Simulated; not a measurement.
**TcNi and its elements: formation energy from the elements from a Python script**

Is TcNi stable against its elements? The task is a formation energy from the elements, for TcNi and its elements.

Computed with an electronic-structure code through its Python package. Level of theory: DFT r2SCAN+D4, plane waves, norm-conserving potentials.

## Step 1: The structure

TcNi P-6m2: The structure is hexagonal, space group P-6m2 (No. 187). Conventional cell: a = 2.654 Å, b = 2.654 Å, c = 4.201 Å, α = 90.00°, β = 90.00°, γ = 120.00°. Ni (site symmetry -6m2) has 6 Tc at 2.60 Å and 6 Ni at 2.65 Å as nearest neighbours. Around Tc (site symmetry -6m2) lie 6 Ni at 2.60 Å and 6 Tc at 2.65 Å.

Ni Fm-3m: It takes space group Fm-3m (No. 225, cubic). Conventional cell: a = 3.524 Å, b = 3.524 Å, c = 3.524 Å, α = 90.00°, β = 90.00°, γ = 90.00°. Ni (site symmetry m-3m) has 12 Ni at 2.49 Å as nearest neighbours.

Tc P6_3/mmc: It takes space group P6_3/mmc (No. 194, hexagonal). The conventional cell has a = 2.740 Å, b = 2.740 Å, c = 4.398 Å, α = 90.00°, β = 90.00°, γ = 120.00°. Tc (site symmetry -6m2) is surrounded by 12 Tc at 2.71 to 2.74 Å.

No structure file is read: the coordinates are typed or built in the script.

## Step 2: The script

Input file formation_tcni.py:

```python
"""Is TcNi bound against its elements, after relaxing atoms and volume at fixed cell shape."""

from collections import Counter
import csv
import logging
import sys
import warnings

import dft as az
import numpy as np

logging.basicConfig(stream=sys.stdout, format="[%(levelname)s] %(message)s")
logger = logging.getLogger("tcni")
logger.setLevel(logging.INFO)

config = {
    "dispersion": "d4",
    "max_scf": 80,
    "n_empty": 12,
    "kspacing": 0.39,
    "filling": "fermi_dirac",
    "sigma": 0.05,
}

PHASES = {
    "TcNi": (
        [[2.654164, 0.0, 0.0], [-1.327082, 2.298573, 0.0], [0.0, 0.0, 4.200923]],
        [
            ("Ni", [0.0, 0.0, 0.5]),
            ("Tc", [2 / 3, 1 / 3, 0.0]),
        ],
    ),
    "Ni": (
        [[0.0, 1.761935, 1.761935], [1.761935, 0.0, 1.761935], [1.761935, 1.761935, 0.0]],
        [
            ("Ni", [0.0, 0.0, 0.0]),
        ],
    ),
    "Tc": (
        [[2.74, 0.0, 0.0], [-1.37, 2.37291, 0.0], [0.0, 0.0, 4.398]],
        [
            ("Tc", [1 / 3, 2 / 3, 0.25]),
            ("Tc", [2 / 3, 1 / 3, 0.75]),
        ],
    ),
}
MOMENTS = {"Ni": 1.5}  # parallel starting moments in muB


def build(vectors, sites):
    crystal = az.Crystal(lattice=az.Lattice.of(vectors))
    for symbol, position in sites:
        crystal = crystal.atom(symbol, position)
    return crystal

POLARISED = {"TcNi", "Ni"}


def compute(name, crystal):
    calc = (
        crystal.calculation()
        .functional(az.Functional.R2SCAN, dispersion=config["dispersion"])
        .pseudopotentials("nc")
        .eigensolver("davidson")
        .scf(max_iterations=config["max_scf"], extra_bands=config["n_empty"])
        .kpoints(spacing=config["kspacing"])
        .occupations(config["filling"], width=config["sigma"])
        .stress()
    )
    if name in POLARISED:
        calc = calc.spin("collinear")
    calc = calc.relax(force_tolerance=0.01, fix_cell=["shape"])
    return calc.run(threads=1)


def counts(outcome):
    return Counter(site.symbol for site in outcome.lattice.sites)

def formation_energy(outcome, mu):
    n = counts(outcome)
    return (outcome.report["energy_sigma0_ev"] - sum(k * mu[element] for element, k in n.items())) / sum(n.values())


def volume_per_atom(outcome):
    return abs(np.linalg.det(outcome.lattice.cell_ang)) / len(outcome.lattice.sites)

warnings.simplefilter("ignore", az.DeckWarning)

phases = {name: build(*cell) for name, cell in PHASES.items()}
for name in ["TcNi", "Ni"]:
    phases[name] = phases[name].moments({e: m for e, m in MOMENTS.items() if e in phases[name].species()})

done = {name: compute(name, crystal) for name, crystal in phases.items()}

# energy of one atom in its reference phase
references = {"Ni": "Ni", "Tc": "Tc"}
mu = {element: done[name].report["energy_sigma0_ev"] / len(done[name].lattice.sites) for element, name in references.items()}

target = done["TcNi"]
heat = formation_energy(target, mu)
rows = [(name, len(o.lattice.sites), volume_per_atom(o), formation_energy(o, mu)) for name, o in done.items()]
with open("formation.csv", "w", newline="") as handle:
    writer = csv.writer(handle)
    writer.writerow(["phase", "atoms", "V (A^3/atom)", "E_form (eV/atom)"])
    writer.writerows([round(v, 4) if isinstance(v, float) else v for v in row] for row in rows)
print(open("formation.csv").read())
```

## Step 3: The calls as engine input

The engine receives this input (first run):

```yaml
crystal:
  lattice:
    - [2.654164, 0.0, 0.0]
    - [-1.327082, 2.298573, 0.0]
    - [0.0, 0.0, 4.200923]
  atoms:
    - { symbol: Ni, position: [0.0, 0.0, 0.5] }
    - { symbol: Tc, position: [0.6666666666666666, 0.3333333333333333, 0.0] }
kpoints:
  mp_grid:
    kspacing: 0.39
hamiltonian:
  xc: r2scan
  dispersion: d4
  pseudopotentials:
    kind: nc
magnetization:
  spin_polarized: true
  per_species:
    Ni: 1.5
scf:
  max_iter: 80
  n_extra_bands: 12
  occupations:
    method: fermi_dirac
    width: 0.05
  eigensolver:
    kind: davidson
relax:
  f_tol: 0.01
  cell:
    fix: [shape]
output:
  stress: true
```

## Step 4: The run

Launch:

```bash
python formation_tcni.py
```

Output:

```text
RunWarning: the starting moments were not kept: the SCF closed with an absolute magnetisation of 1.4e-1 μB, where they sum to 1.5 μB in size (1 site). That is at most 0.1 of that sum. The system's moment may be that small; this SCF shows only that its start [...]
phase,atoms,V (A^3/atom),E_form (eV/atom)
TcNi,2,12.3313,0.0968
Ni,1,10.3983,0.0
Tc,2,14.1253,0.0
```

(Warnings from the package without file and line, shortened, repeats left out.)

Wall time 5.1 min (1 thread of Arm Neoverse V2, shared host); peak memory 0.77 GiB.

## Step 5: What changed from run to run

The engine's inputs for the other runs:

Run 2, against run 1:

```diff
@@ -3,3 +3,3 @@
-    - [2.654164, 0.0, 0.0]
-    - [-1.327082, 2.298573, 0.0]
-    - [0.0, 0.0, 4.200923]
+    - [0.0, 1.761935, 1.761935]
+    - [1.761935, 0.0, 1.761935]
+    - [1.761935, 1.761935, 0.0]
@@ -7,2 +7 @@
-    - { symbol: Ni, position: [0.0, 0.0, 0.5] }
-    - { symbol: Tc, position: [0.6666666666666666, 0.3333333333333333, 0.0] }
+    - { symbol: Ni, position: [0.0, 0.0, 0.0] }
```

Run 3, against run 1:

```diff
@@ -3,3 +3,3 @@
-    - [2.654164, 0.0, 0.0]
-    - [-1.327082, 2.298573, 0.0]
-    - [0.0, 0.0, 4.200923]
+    - [2.74, 0.0, 0.0]
+    - [-1.37, 2.37291, 0.0]
+    - [0.0, 0.0, 4.398]
@@ -7,2 +7,2 @@
-    - { symbol: Ni, position: [0.0, 0.0, 0.5] }
-    - { symbol: Tc, position: [0.6666666666666666, 0.3333333333333333, 0.0] }
+    - { symbol: Tc, position: [0.3333333333333333, 0.6666666666666666, 0.25] }
+    - { symbol: Tc, position: [0.6666666666666666, 0.3333333333333333, 0.75] }
@@ -17,4 +16,0 @@
-magnetization:
-  spin_polarized: true
-  per_species:
-    Ni: 1.5
```

Lines on the test bed's own set-up are left out of the output.

## Step 6: The engine's runs

The 3 runs, in the order started:

| run | system | space group at the end | spin polarised | energy (eV/atom) | from the elements (meV/atom) | final volume (Å³/atom) | pressure (GPa) | moment (μB/cell) | SCF cycles in all | CPU time (s) |
| --- | --- | --- | --- | --- | --- | --- | --- | --- | --- | --- |
| 1 | TcNi (2 atoms) | P-6m2 | yes | -3794.5414 | 96.8 | 12.33 | 0.01 | -0.01 | 66 | 230 |
| 2 | Ni (1 atom) | Fm-3m | yes | -5158.1211 | 0.0 | 10.40 | 0.04 | 0.70 | 44 | 35 |
| 3 | Tc (2 atoms) | P6_3/mmc | not set | -2431.1553 | 0.0 | 14.13 | -0.01 | 0.00 | 32 | 40 |

Energies are extrapolated to zero smearing width, as in the script. Totals carry meaning only in balanced differences at one level of theory.

## Step 7: The relaxation of run 1, step by step

Relaxation path:

```
step  energy from step 1 (eV/cell)  largest force component (eV/Å)  pressure (GPa)  volume (Å³)
   1                        0.0000                          0.0000           -9.75        25.63
   2                       -0.0285                          0.0000            2.86        24.42
   3                       -0.0307                          0.0000           -0.22        24.68
   4                       -0.0307                          0.0000            0.00        24.66
   5                       -0.0306                          0.0000            0.01        24.66
```

Step 1 is the start. Step 5 repeats the geometry before it on a plane-wave basis chosen anew for that cell, so its energy need not be comparable with the rows above.

|  | before | after | change |
| --- | --- | --- | --- |
| a (Å) | 2.654 | 2.620 | -1.3 % |
| b (Å) | 2.654 | 2.620 | -1.3 % |
| c (Å) | 4.201 | 4.147 | -1.3 % |
| volume (Å³/atom) | 12.81 | 12.33 | -3.8 % |
| shortest distance (Å) | 2.600 | 2.567 | -1.3 % |
| space group (0.01 Å) | P-6m2 | P-6m2 | same |

Forces and stress were held to the start's 12 operations: a distortion of lower symmetry was not tested.

## Step 8: How the relaxation of run 2 went

Step by step:

| step | energy from step 1 (eV/cell) | largest force component (eV/Å) | pressure (GPa) | volume (Å³) |
| --- | --- | --- | --- | --- |
| 1 | 0.0000 | 0.0000 | -10.29 | 10.94 |
| 2 | -0.0139 | 0.0000 | -5.32 | 10.66 |
| 3 | -0.0183 | 0.0000 | 0.61 | 10.37 |
| 4 | -0.0183 | 0.0000 | 0.00 | 10.40 |
| 5 | -0.0182 | 0.0000 | 0.04 | 10.40 |

Step 1 is the start. Step 5 repeats the geometry before it on a plane-wave basis chosen anew for that cell, so its energy need not be comparable with the rows above.

Lengths and angles in the start's conventional setting:

|  | before | after | change |
| --- | --- | --- | --- |
| a (Å) | 3.524 | 3.465 | -1.7 % |
| b (Å) | 3.524 | 3.465 | -1.7 % |
| c (Å) | 3.524 | 3.465 | -1.7 % |
| volume (Å³/atom) | 10.94 | 10.40 | -4.9 % |
| shortest distance (Å) | 2.492 | 2.450 | -1.7 % |
| space group (0.01 Å) | Fm-3m | Fm-3m | same |

Forces and stress were held to the start's 48 operations: a distortion of lower symmetry was not tested.

## Step 9: What came out

| quantity | value |
| --- | --- |
| runs compared | 3 |
| energy of TcNi (run 1) from the elements | 97 meV/atom |

No cell tried lies below the elements: the best, TcNi, is 97 meV/atom above them. Temperature and entropy of mixing are left out. In run 1, the volume shrank by 3.8 % over 3 moves, and the space group stayed P-6m2. In run 2, the volume shrank by 4.9 % over 3 moves, and the space group stayed Fm-3m. Caveats:
- The SCF didn't keep the moments it started from (some shrank, vanished or turned); what is printed is the state reached.
- Such functionals run on norm-conserving files made under PBE, which can move pressures by some GPa.
- For the metals among these cells the mesh is coarse, so their volumes and pressures are rough.
- Atoms and volume are relaxed with the cell's shape held, which in cells of lower than cubic symmetry can hide stresses and shift volumes.
- r2SCAN tends to overestimate the moments of itinerant magnets.
- The compound is the structure given, not necessarily its lowest; energies are at zero temperature, with no correction for gases. Magnetic phases start from parallel moments and may not end in their lowest magnetic state. A semilocal functional's error on such energies is often 0.05 to 0.1 eV an atom, and 0.1 to 0.3 eV against gases such as O2 or F2. The starting moments were not kept in at least one run, so it stands on a weaker or other magnetic state than the one typed. Whether this is the phase that is stable at ambient conditions was not tested.
